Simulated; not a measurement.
Crystal: Na2CuBr2Cl2.

```
Br Cu Cl Na
1.0
     5.31566    0.00000    0.00000
     0.00000    5.31566    0.00000
     0.00000    0.00000    5.99182
Br Cu Cl Na
2 1 2 2
Direct
  0.50000 0.00000 0.00000
  0.00000 0.50000 0.00000
  0.50000 0.50000 0.00000
  0.50000 0.50000 0.50000
  0.00000 0.00000 0.50000
  0.50000 0.00000 0.50000
  0.00000 0.50000 0.50000
```

The cell comes from a database or a generator and needn't be the stable form of this composition.

```yaml
Program: an electronic-structure code
Task: single point
Functional: PBE
Potentials_or_basis: built-in PAW
Cutoff: "420 eV (not typed: the program's choice for these potentials)"
k_mesh: 5 × 5 × 5
Occupations: fermi-dirac, width 0.05 eV
Spin: no spin polarisation
```

On this cell: pressure -0.2 GPa; largest force under 0.003 eV/Å; band gap on the k mesh none (metal or under the smearing width).

The same run follows on a disturbed copy (atoms moved at random, drawn with an rms of 0.05 Å):

```
Br Cu Cl Na
1.0
     5.31566    0.00000    0.00000
     0.00000    5.31566    0.00000
     0.00000    0.00000    5.99182
Br Cu Cl Na
2 1 2 2
Direct
  0.49593 0.00779 0.99466
  0.00436 0.50348 0.99717
  0.49896 0.49993 0.99771
  0.49034 0.50257 0.49522
  0.00310 0.99543 0.50214
  0.49763 0.00414 0.50323
  0.99880 0.50013 0.50143
```

Task: What does the disturbed cell give?

Result: The energy (extrapolated to zero smearing) moves by +1.9 meV/atom; pressure -0.1 GPa; largest force 0.246 eV/Å; band gap on the k mesh none (metal or under the smearing width).

Forces on the atoms (eV/Å):
```
Br   0.035 -0.023  0.088
Br  -0.064  0.002  0.042
Cu  -0.009  0.005  0.021
Cl   0.244  0.009 -0.030
Cl  -0.155  0.115 -0.023
Na   0.094 -0.035 -0.065
Na  -0.146 -0.075 -0.034
```

Stress tensor (GPa, compression positive):
```
-0.28  0.00  0.00
 0.00 -0.30  0.00
 0.00  0.00  0.17
```

Caveats: an odd number of electrons without spin polarisation forces a metal; a magnetic or distorted state may lie lower; the run has no spin polarisation; semilocal functionals often make such compounds metallic where correlation or magnetic order opens a gap, which also shifts bond lengths.

Cost: of two timed runs behind this (PBE single point; inputs of 7 atoms), the shorter took 2.4 s of wall time and the longer 9.7 s, on 4 threads of Arm Neoverse V2. Launch command: `dft run input.yaml --threads 4 --pin off --max-ram 10240MiB --backend cpu --events-out ev --progress --plain --runs-dir out`. The hosts were shared with other jobs. The program was a development build.
